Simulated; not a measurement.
**C4H16BNSi2: single points with varied inputs**

How do the results and run time of C4H16BNSi2 respond when the settings are drawn wide?

The runs use an electronic-structure code, Gaussian basis; the settings change from run to run.

**1. The geometry**

The structure was relaxed beforehand with PBE0-D4 in a triple-zeta def2 set.

24 atoms, charge 0, spin multiplicity 1.

Atoms are counted from 1 here; the program's logs count them from 0.

Bond lengths: B1–N2 1.405 Å, B1–H9 1.198 Å, B1–H10 1.205 Å, N2–Si3 1.757 Å, N2–Si5 1.769 Å, Si3–C4 1.862 Å, Si3–H11 1.490 Å, Si3–H12 1.485 Å, C4–H13 1.093 Å, C4–H14 1.093 Å, C4–H15 1.093 Å, Si5–C6 1.864 Å, Si5–C7 1.868 Å, Si5–C8 1.872 Å, C6–H16 1.092 Å, C6–H17 1.094 Å, C6–H18 1.092 Å, C7–H19 1.093 Å and more. Angles: N2–B1–H9 121.5°, N2–B1–H10 119.3°, H9–B1–H10 119.3°, B1–N2–Si3 115.6°, B1–N2–Si5 123.8°, Si3–N2–Si5 120.6°, N2–Si3–C4 111.4°, N2–Si3–H11 107.7°, N2–Si3–H12 109.3°, C4–Si3–H11 109.5°, C4–Si3–H12 110.6°, H11–Si3–H12 108.2°, Si3–C4–H13 110.4°, Si3–C4–H14 110.8°, Si3–C4–H15 110.8°, H13–C4–H14 108.2°, H13–C4–H15 108.2°, H14–C4–H15 108.2° and more.

**2. wB97M-V/aug-cc-pVTZ**

This run has unrestricted orbitals, atoms shaken by 0.08 Å.

The input, in.yaml:

```yaml
crystal:
  periodic: [false, false, false]
  atoms:
    - {symbol: B, position_ang: [0.172596, -0.986565, -1.919445]}
    - {symbol: N, position_ang: [-0.191116, -0.642782, -0.620042]}
    - {symbol: Si, position_ang: [-0.533503, -1.945529, 0.493159]}
    - {symbol: C, position_ang: [0.920735, -2.777842, 0.980141]}
    - {symbol: Si, position_ang: [-0.145760, 1.223135, -0.130841]}
    - {symbol: C, position_ang: [0.681133, 2.178206, -1.428275]}
    - {symbol: C, position_ang: [-1.984369, 1.642722, 0.339393]}
    - {symbol: C, position_ang: [0.791558, 1.183955, 1.350730]}
    - {symbol: H, position_ang: [0.509016, -0.149590, -2.807909]}
    - {symbol: H, position_ang: [0.089211, -2.188968, -2.318285]}
    - {symbol: H, position_ang: [-1.410487, -1.242562, 1.728122]}
    - {symbol: H, position_ang: [-1.478041, -2.754836, -0.330796]}
    - {symbol: H, position_ang: [1.599337, -3.201568, 0.192901]}
    - {symbol: H, position_ang: [0.532207, -3.561212, 1.756374]}
    - {symbol: H, position_ang: [1.616910, -2.125726, 1.603276]}
    - {symbol: H, position_ang: [-0.010447, 2.232999, -2.338947]}
    - {symbol: H, position_ang: [0.511347, 3.227172, -1.093662]}
    - {symbol: H, position_ang: [1.547914, 1.873863, -1.609527]}
    - {symbol: H, position_ang: [-2.648937, 1.572591, -0.475569]}
    - {symbol: H, position_ang: [-2.344632, 0.861773, 0.906063]}
    - {symbol: H, position_ang: [-1.948780, 2.631589, 0.510897]}
    - {symbol: H, position_ang: [1.874518, 0.964853, 1.296055]}
    - {symbol: H, position_ang: [0.776678, 2.193126, 1.784661]}
    - {symbol: H, position_ang: [0.499128, 0.413693, 2.175798]}
basis:
  gaussian: {orbitals: aug-cc-pVTZ}
magnetization: {spin_polarized: true, initial_magnetization: 0}
hamiltonian: {xc: {name: wB97M-V}}
output: {forces: true}
```

Command:

```bash
$ dft run in.yaml --threads 5 --pin off --events-out ev --progress --plain --max-ram 66560MiB --backend cuda --devices 0, --max-vram 37GiB
```

The log of the run, cut to the lines that bear on the results:

```text
Functional definition: wB97M-V
  name "wB97M-V"
  cite "Mardirossian & Head-Gordon, J. Chem. Phys. 144, 214110 (2016) doi:10.1063/1.4952647"
  cite "Becke, J. Chem. Phys. 107, 8554 (1997) doi:10.1063/1.475007"
  cite "Vydrov & Van Voorhis, J. Chem. Phys. 133, 244103 (2010) doi:10.1063/1.3521275"
  # Of w^i u^j: cxij and so on, Table III.
[...]
  gx(w, u) = 1 - cx + cx01*u + cx10*w
  gss(w, u) = css00 + css04*u^4 + css10*w + css20*w^2 + css43*w^4*u^3
  gos(w, u) = cos00 + cos10*w + (cos20 + cos21*u)*w^2 + (cos60 + cos61*u)*w^6
[...]
      + integral(e_c_pw_mod_opposite_spin*gos(b97_w_opposite, b97_u_opposite)) + vv10(b, c)
2926 factors; their error is unknown
1195 factors; integrals over basis functions are off by at most 2.0e-5 eV
[...]
mean field -22329.52334038 eV, -820.5948472645 hartree, gradient 2.9e-5 eV, S^2 0.000000; 0 other end points of the search recorded, 0 dependent functions left out
[...]
reference -22329.52345547 eV, -820.5948514937 hartree; 40, 40 occupied and 704, 704 virtual orbitals, 2926 factors
Total energy: -22329.52345547 eV, -820.5948514937 hartree
Atom 0 at     0.172596    -0.986565    -1.919445 Å, force    -0.089526    -0.537199    -1.596132 eV/Å
Atom 1 at    -0.191116    -0.642782    -0.620042 Å, force     0.470039     2.517530    -0.095337 eV/Å
Atom 2 at    -0.533503    -1.945529     0.493159 Å, force    -3.679709     2.532275    -0.505133 eV/Å
[...]
Atom 8 at     0.509016    -0.149590    -2.807909 Å, force    -0.285863    -0.792246     1.057981 eV/Å
Atom 9 at     0.089211    -2.188968    -2.318285 Å, force     0.214596     1.116349     0.530824 eV/Å
Atom 10 at    -1.410487    -1.242562     1.728122 Å, force     1.316760    -1.149880    -1.386698 eV/Å
Atom 11 at    -1.478041    -2.754836    -0.330796 Å, force     0.101610    -0.317341     0.545348 eV/Å
Atom 12 at     1.599337    -3.201568     0.192901 Å, force    -1.085544     0.075279     0.649235 eV/Å
Atom 13 at     0.532207    -3.561212     1.756374 Å, force     1.046181     0.832868    -1.490284 eV/Å
Atom 14 at     1.616910    -2.125726     1.603276 Å, force    -0.972024    -0.556760    -0.705808 eV/Å
Atom 15 at    -0.010447     2.232999    -2.338947 Å, force     1.211978    -0.633411     0.891392 eV/Å
Atom 16 at     0.511347     3.227172    -1.093662 Å, force     1.085173    -0.379397     0.034259 eV/Å
Atom 17 at     1.547914     1.873863    -1.609527 Å, force     7.403324    -2.006786    -1.698345 eV/Å
Atom 18 at    -2.648937     1.572591    -0.475569 Å, force    -0.481226    -0.099536    -1.694774 eV/Å
Atom 19 at    -2.344632     0.861773     0.906063 Å, force    -0.558854    -0.872215     2.501338 eV/Å
Atom 20 at    -1.948780     2.631589     0.510897 Å, force    -0.477704     3.308677     2.098765 eV/Å
Atom 21 at     1.874518     0.964853     1.296055 Å, force    -0.373852     0.136018    -0.643068 eV/Å
Atom 22 at     0.776678     2.193126     1.784661 Å, force    -0.160229    -0.183583     0.325241 eV/Å
Atom 23 at     0.499128     0.413693     2.175798 Å, force    -0.127465     1.523785    -1.442525 eV/Å
Dipole moment:     0.234947     0.352738     0.372126 e Å
```

It took 22 s on 1 × H100 (card shared with other runs) with 5 threads of AMD EPYC 7R13, shared host; peak host memory 1.9 GiB.

Largest force 10.300 eV/Å, dipole 2.71 D, ⟨S²⟩ 0.000.

**3. PBE0-DH/pcseg-2**

Set apart from the defaults: density fitting with cc-pVTZ-jkfit, finite nuclei.

The input, in.yaml:

```yaml
crystal:
  periodic: [false, false, false]
  atoms:
    - {symbol: B, position_ang: [0.161699, -1.010536, -1.973579]}
    - {symbol: N, position_ang: [-0.177566, -0.612976, -0.669872]}
    - {symbol: Si, position_ang: [-0.593627, -1.913068, 0.436673]}
    - {symbol: C, position_ang: [0.925943, -2.809026, 1.033753]}
    - {symbol: Si, position_ang: [-0.157319, 1.066768, -0.116427]}
    - {symbol: C, position_ang: [0.606456, 2.170355, -1.410132]}
    - {symbol: C, position_ang: [-1.912808, 1.605533, 0.228387]}
    - {symbol: C, position_ang: [0.857995, 1.143364, 1.453920]}
    - {symbol: H, position_ang: [0.489755, -0.212490, -2.805302]}
    - {symbol: H, position_ang: [0.126047, -2.179771, -2.260959]}
    - {symbol: H, position_ang: [-1.305820, -1.310008, 1.598854]}
    - {symbol: H, position_ang: [-1.522963, -2.854441, -0.238038]}
    - {symbol: H, position_ang: [1.464611, -3.250011, 0.191586]}
    - {symbol: H, position_ang: [0.656554, -3.611872, 1.724989]}
    - {symbol: H, position_ang: [1.601958, -2.124357, 1.551427]}
    - {symbol: H, position_ang: [0.023900, 2.182894, -2.333304]}
    - {symbol: H, position_ang: [0.650063, 3.193518, -1.024993]}
    - {symbol: H, position_ang: [1.623595, 1.859865, -1.659060]}
    - {symbol: H, position_ang: [-2.517908, 1.556888, -0.680671]}
    - {symbol: H, position_ang: [-2.385408, 0.971308, 0.982190]}
    - {symbol: H, position_ang: [-1.937601, 2.635758, 0.594444]}
    - {symbol: H, position_ang: [1.886544, 0.821000, 1.271179]}
    - {symbol: H, position_ang: [0.892062, 2.167572, 1.835791]}
    - {symbol: H, position_ang: [0.438738, 0.513235, 2.242546]}
basis:
  gaussian: {orbitals: pcseg-2, fitting: {mean_field: cc-pVTZ-jkfit}, nuclear_model: gaussian}
hamiltonian: {xc: {name: PBE0-DH}}
```

The command is unchanged.

The log of the run, cut to the lines that bear on the results:

```text
Functional definition: PBE0-DH
  name "PBE0-DH"
  cite "Brémond & Adamo, J. Chem. Phys. 135, 024106 (2011) doi:10.1063/1.3604569"
  cite "Perdew, Burke & Ernzerhof, Phys. Rev. Lett. 77, 3865 (1996) doi:10.1103/PhysRevLett.77.3865"
[...]
1196 factors; integrals over basis functions are off by at most 8.2e-1 eV
[...]
mean field -22316.49282681 eV, -820.1159847232 hartree, gradient 4.4e-6 eV, S^2 0.000000; 0 other end points of the search recorded, 0 dependent functions left out
16 core orbitals not correlated: weight in the atoms' cores, before any rotation towards them, 1.000 or more for the frozen orbitals, at most 0.000 for the correlated occupied ones
reference -22316.49286666 eV, -820.1159861875 hartree; 24, 24 occupied and 432, 432 virtual orbitals, 1196 factors
second order -42.17213070 eV of doubles, -0.00000000 eV of singles
Total energy: -22321.76438300 eV, -820.3097108398 hartree
```

Wall time 10 s (1 × H100 (card shared with other runs) with 5 threads of AMD EPYC 7R13, shared host); peak host memory 1.8 GiB.

**4. BHLYP/def2-SVPD**

Set apart from the defaults: multiplicity 3, a point charge of -1.00 e beside it, D3(BJ) dispersion, relativity set to none.

Edit in.yaml of step 3 so:

```diff
@@ -28,3 +28,5 @@
 basis:
-  gaussian: {orbitals: pcseg-2, fitting: {mean_field: cc-pVTZ-jkfit}, nuclear_model: gaussian}
-hamiltonian: {xc: {name: PBE0-DH}}
+  gaussian: {orbitals: def2-SVPD, point_charges: [{charge: -1.00, position_ang: [6.569, 0.385, -0.077]}]}
+magnetization: {spin_polarized: true, initial_magnetization: 2}
+hamiltonian: {xc: {name: BHLYP}, dispersion: d3bj, pseudopotentials: {relativity: none}}
+output: {forces: true}
```

Launched as before.

The log of the run, cut to the lines that bear on the results:

```text
Functional definition: BHLYP
  name "BHLYP"
  cite "Becke, J. Chem. Phys. 98, 1372 (1993) doi:10.1063/1.464304"
  cite "Becke, Phys. Rev. A 38, 3098 (1988) doi:10.1103/PhysRevA.38.3098"
  cite "Lee, Yang & Parr, Phys. Rev. B 37, 785 (1988) doi:10.1103/PhysRevB.37.785"
[...]
2925 factors; integrals over basis functions are off by at most 1.2e-3 eV
[...]
mean field -22314.90119411 eV, -820.0574933002 hartree, gradient 1.4e-5 eV, S^2 2.010232; 2 other end points of the search recorded, 0 dependent functions left out
[...]
reference -22314.90147169 eV, -820.0575035012 hartree; 41, 39 occupied and 255, 257 virtual orbitals, 2925 factors
Total energy: -22315.86296564 eV, -820.0928377522 hartree
Atom 0 at     0.161699    -1.010536    -1.973579 Å, force     1.411924    -1.949069    -6.652028 eV/Å
[...]
Atom 14 at     1.601958    -2.124357     1.551427 Å, force     0.014116    -0.041960    -0.035026 eV/Å
Atom 15 at     0.023900     2.182894    -2.333304 Å, force     0.017328    -0.057700     0.034208 eV/Å
Atom 16 at     0.650063     3.193518    -1.024993 Å, force     0.000141    -0.031595     0.064011 eV/Å
Atom 17 at     1.623595     1.859865    -1.659060 Å, force    -0.047172    -0.030247     0.032867 eV/Å
Atom 18 at    -2.517908     1.556888    -0.680671 Å, force     0.005506     0.010700     0.021982 eV/Å
Atom 19 at    -2.385408     0.971308     0.982190 Å, force    -0.008401     0.044055    -0.008150 eV/Å
Atom 20 at    -1.937601     2.635758     0.594444 Å, force     0.188063    -0.040551    -0.049823 eV/Å
Atom 21 at     1.886544     0.821000     1.271179 Å, force    -0.008355     0.042499    -0.008738 eV/Å
Atom 22 at     0.892062     2.167572     1.835791 Å, force    -0.043726    -0.003897    -0.135412 eV/Å
Atom 23 at     0.438738     0.513235     2.242546 Å, force     0.027534     0.030823     0.005576 eV/Å
Dipole moment:     0.245160     0.426507     1.202361 e Å
```

Run time: 13 s. Hardware: 1 × H100 (card shared with other runs) with 5 threads of AMD EPYC 7R13, shared host; peak host memory 1 GiB.

Largest force 7.074 eV/Å, dipole 6.24 D, ⟨S²⟩ 2.010.

**5. revPBE0/pcseg-2**

Set apart from the defaults: atoms shaken by 0.03 Å, finite nuclei, high accuracy.

The input, in.yaml:

```yaml
crystal:
  periodic: [false, false, false]
  atoms:
    - {symbol: B, position_ang: [0.143215, -1.004999, -1.920216]}
    - {symbol: N, position_ang: [-0.183839, -0.561757, -0.639340]}
    - {symbol: Si, position_ang: [-0.559229, -1.926486, 0.439498]}
    - {symbol: C, position_ang: [0.903615, -2.822431, 1.027374]}
    - {symbol: Si, position_ang: [-0.168141, 1.031892, -0.122591]}
    - {symbol: C, position_ang: [0.564423, 2.162755, -1.375301]}
    - {symbol: C, position_ang: [-1.946645, 1.559515, 0.229100]}
    - {symbol: C, position_ang: [0.854221, 1.135589, 1.440053]}
    - {symbol: H, position_ang: [0.493450, -0.236044, -2.812750]}
    - {symbol: H, position_ang: [0.124681, -2.194648, -2.278042]}
    - {symbol: H, position_ang: [-1.280694, -1.316211, 1.588447]}
    - {symbol: H, position_ang: [-1.494837, -2.827830, -0.261961]}
    - {symbol: H, position_ang: [1.523706, -3.277717, 0.184262]}
    - {symbol: H, position_ang: [0.687698, -3.600280, 1.686016]}
    - {symbol: H, position_ang: [1.612445, -2.187813, 1.530428]}
    - {symbol: H, position_ang: [0.069651, 2.163501, -2.308358]}
    - {symbol: H, position_ang: [0.656535, 3.192547, -1.060362]}
    - {symbol: H, position_ang: [1.615574, 1.898379, -1.631243]}
    - {symbol: H, position_ang: [-2.537393, 1.572293, -0.591403]}
    - {symbol: H, position_ang: [-2.380160, 0.959896, 0.982613]}
    - {symbol: H, position_ang: [-1.965955, 2.667190, 0.566784]}
    - {symbol: H, position_ang: [1.902325, 0.775635, 1.260373]}
    - {symbol: H, position_ang: [0.865809, 2.182530, 1.811067]}
    - {symbol: H, position_ang: [0.460434, 0.461577, 2.229931]}
basis:
  gaussian: {orbitals: pcseg-2, nuclear_model: gaussian}
hamiltonian: {xc: {name: revPBE0}}
accuracy: high
output: {forces: true}
```

Launched as before.

The log of the run, cut to the lines that bear on the results:

```text
Functional definition: revPBE0
  name "revPBE0"
  cite "Zhang & Yang, Phys. Rev. Lett. 80, 890 (1998) doi:10.1103/PhysRevLett.80.890"
  cite "Adamo & Barone, J. Chem. Phys. 110, 6158 (1999) doi:10.1063/1.478522"
  cite "Perdew, Burke & Ernzerhof, Phys. Rev. Lett. 77, 3865 (1996) doi:10.1103/PhysRevLett.77.3865"
[...]
9003 factors; integrals over basis functions are off by at most 1.1e-7 eV
[...]
mean field -22330.98406164 eV, -820.6485277805 hartree, gradient 2.3e-8 eV, S^2 0.000000; 0 other end points of the search recorded, 0 dependent functions left out
[...]
reference -22330.98406799 eV, -820.6485280141 hartree; 40, 40 occupied and 432, 432 virtual orbitals, 9003 factors
Total energy: -22330.98406799 eV, -820.6485280141 hartree
Atom 0 at     0.143215    -1.004999    -1.920216 Å, force     0.484426    -0.259981    -1.691887 eV/Å
[...]
Atom 14 at     1.612445    -2.187813     1.530428 Å, force     0.228176     0.547810     0.356365 eV/Å
Atom 15 at     0.069651     2.163501    -2.308358 Å, force    -0.831457    -0.011386    -1.088728 eV/Å
Atom 16 at     0.656535     3.192547    -1.060362 Å, force    -0.304757     0.385682     0.396678 eV/Å
Atom 17 at     1.615574     1.898379    -1.631243 Å, force    -0.508944    -0.154002     0.254472 eV/Å
Atom 18 at    -2.537393     1.572293    -0.591403 Å, force    -1.917201    -0.322617    -2.869117 eV/Å
Atom 19 at    -2.380160     0.959896     0.982613 Å, force    -0.623994    -0.608543     0.959376 eV/Å
Atom 20 at    -1.965955     2.667190     0.566784 Å, force     0.157814    -1.680949    -0.171530 eV/Å
Atom 21 at     1.902325     0.775635     1.260373 Å, force    -0.746817     0.541639     0.056276 eV/Å
Atom 22 at     0.865809     2.182530     1.811067 Å, force     0.131617    -0.643185    -0.045688 eV/Å
Atom 23 at     0.460434     0.461577     2.229931 Å, force     0.065360     0.546316    -0.260833 eV/Å
Dipole moment:     0.129055     0.005002     0.240403 e Å
```

It took 23 s on 1 × H100 (card shared with other runs) with 5 threads of AMD EPYC 7R13, shared host; peak host memory 2.3 GiB.

Largest force 4.239 eV/Å, dipole 1.31 D.

**6. B3LYP5/cc-pVTZ**

Options: high accuracy.

The input, in.yaml:

```yaml
crystal:
  periodic: [false, false, false]
  atoms:
    - {symbol: B, position_ang: [0.161699, -1.010536, -1.973579]}
    - {symbol: N, position_ang: [-0.177566, -0.612976, -0.669872]}
    - {symbol: Si, position_ang: [-0.593627, -1.913068, 0.436673]}
    - {symbol: C, position_ang: [0.925943, -2.809026, 1.033753]}
    - {symbol: Si, position_ang: [-0.157319, 1.066768, -0.116427]}
    - {symbol: C, position_ang: [0.606456, 2.170355, -1.410132]}
    - {symbol: C, position_ang: [-1.912808, 1.605533, 0.228387]}
    - {symbol: C, position_ang: [0.857995, 1.143364, 1.453920]}
    - {symbol: H, position_ang: [0.489755, -0.212490, -2.805302]}
    - {symbol: H, position_ang: [0.126047, -2.179771, -2.260959]}
    - {symbol: H, position_ang: [-1.305820, -1.310008, 1.598854]}
    - {symbol: H, position_ang: [-1.522963, -2.854441, -0.238038]}
    - {symbol: H, position_ang: [1.464611, -3.250011, 0.191586]}
    - {symbol: H, position_ang: [0.656554, -3.611872, 1.724989]}
    - {symbol: H, position_ang: [1.601958, -2.124357, 1.551427]}
    - {symbol: H, position_ang: [0.023900, 2.182894, -2.333304]}
    - {symbol: H, position_ang: [0.650063, 3.193518, -1.024993]}
    - {symbol: H, position_ang: [1.623595, 1.859865, -1.659060]}
    - {symbol: H, position_ang: [-2.517908, 1.556888, -0.680671]}
    - {symbol: H, position_ang: [-2.385408, 0.971308, 0.982190]}
    - {symbol: H, position_ang: [-1.937601, 2.635758, 0.594444]}
    - {symbol: H, position_ang: [1.886544, 0.821000, 1.271179]}
    - {symbol: H, position_ang: [0.892062, 2.167572, 1.835791]}
    - {symbol: H, position_ang: [0.438738, 0.513235, 2.242546]}
basis:
  gaussian: {orbitals: cc-pVTZ}
hamiltonian: {xc: {name: B3LYP5}}
accuracy: high
```

Same command.

The log of the run, cut to the lines that bear on the results:

```text
Functional definition: B3LYP5
  name "B3LYP5"
  cite "Stephens, Devlin, Chabalowski & Frisch, J. Phys. Chem. 98, 11623 (1994) doi:10.1021/j100096a001"
  cite "Becke, Phys. Rev. A 38, 3098 (1988) doi:10.1103/PhysRevA.38.3098"
  cite "Lee, Yang & Parr, Phys. Rev. B 37, 785 (1988) doi:10.1103/PhysRevB.37.785"
  cite "Vosko, Wilk & Nusair, Can. J. Phys. 58, 1200 (1980) doi:10.1139/p80-159"
[...]
8729 factors; integrals over basis functions are off by at most 7.3e-8 eV
[...]
mean field -22330.75489231 eV, -820.6401059632 hartree, gradient 5.6e-8 eV, S^2 0.000000; 0 other end points of the search recorded, 0 dependent functions left out
reference -22330.75495381 eV, -820.6401082231 hartree; 40, 40 occupied and 432, 432 virtual orbitals, 8729 factors
Total energy: -22330.75495381 eV, -820.6401082231 hartree
```

Wall time 19 s (1 × H100 (card shared with other runs) with 5 threads of AMD EPYC 7R13, shared host); peak host memory 2.2 GiB.

**7. PBE-QIDH/6-31G**

Set apart from the defaults: coordinates scaled by 0.96, the search for lower states set to light.

The input, in.yaml:

```yaml
crystal:
  periodic: [false, false, false]
  atoms:
    - {symbol: B, position_ang: [0.155231, -0.970115, -1.894636]}
    - {symbol: N, position_ang: [-0.170464, -0.588457, -0.643077]}
    - {symbol: Si, position_ang: [-0.569882, -1.836545, 0.419206]}
    - {symbol: C, position_ang: [0.888905, -2.696665, 0.992403]}
    - {symbol: Si, position_ang: [-0.151026, 1.024097, -0.111770]}
    - {symbol: C, position_ang: [0.582198, 2.083540, -1.353727]}
    - {symbol: C, position_ang: [-1.836295, 1.541312, 0.219251]}
    - {symbol: C, position_ang: [0.823675, 1.097630, 1.395763]}
    - {symbol: H, position_ang: [0.470165, -0.203990, -2.693090]}
    - {symbol: H, position_ang: [0.121005, -2.092581, -2.170521]}
    - {symbol: H, position_ang: [-1.253587, -1.257608, 1.534900]}
    - {symbol: H, position_ang: [-1.462045, -2.740263, -0.228517]}
    - {symbol: H, position_ang: [1.406026, -3.120011, 0.183923]}
    - {symbol: H, position_ang: [0.630292, -3.467397, 1.655989]}
    - {symbol: H, position_ang: [1.537880, -2.039383, 1.489369]}
    - {symbol: H, position_ang: [0.022944, 2.095578, -2.239972]}
    - {symbol: H, position_ang: [0.624060, 3.065778, -0.983993]}
    - {symbol: H, position_ang: [1.558652, 1.785471, -1.592697]}
    - {symbol: H, position_ang: [-2.417191, 1.494613, -0.653444]}
    - {symbol: H, position_ang: [-2.289992, 0.932456, 0.942903]}
    - {symbol: H, position_ang: [-1.860097, 2.530328, 0.570666]}
    - {symbol: H, position_ang: [1.811083, 0.788160, 1.220331]}
    - {symbol: H, position_ang: [0.856380, 2.080869, 1.762359]}
    - {symbol: H, position_ang: [0.421189, 0.492705, 2.152845]}
basis:
  gaussian: {orbitals: 6-31G}
hamiltonian: {xc: {name: PBE-QIDH}}
scf: {lower_state_search: light}
```

Command:

```bash
$ dft run in.yaml --threads 5 --pin off --events-out ev --progress --plain --max-ram 66560MiB --backend cpu
```

The log of the run, cut to the lines that bear on the results:

```text
Functional definition: PBE-QIDH
  name "PBE-QIDH"
  cite "Brémond, Sancho-García, Pérez-Jiménez & Adamo, J. Chem. Phys. 141, 031101 (2014) doi:10.1063/1.4890314"
  cite "Perdew, Burke & Ernzerhof, Phys. Rev. Lett. 77, 3865 (1996) doi:10.1103/PhysRevLett.77.3865"
[...]
1558 factors; integrals over basis functions are off by at most 2.1e-4 eV
[...]
mean field -22294.15070005 eV, -819.2949267087 hartree, gradient 9.5e-6 eV, S^2 0.000000; 0 other end points of the search recorded, 0 dependent functions left out
16 core orbitals not correlated: weight in the atoms' cores, before any rotation towards them, 1.000 or more for the frozen orbitals, at most 0.000 for the correlated occupied ones
reference -22294.15071143 eV, -819.2949271271 hartree; 24, 24 occupied and 72, 72 virtual orbitals, 1558 factors
second order -19.26840665 eV of doubles, -0.00000000 eV of singles
Total energy: -22300.57351365 eV, -819.5309607550 hartree
```

Wall time 3.7 s (5 threads of AMD EPYC 7R13, shared host); peak memory 0.36 GiB.

[end of part 1 of 2]
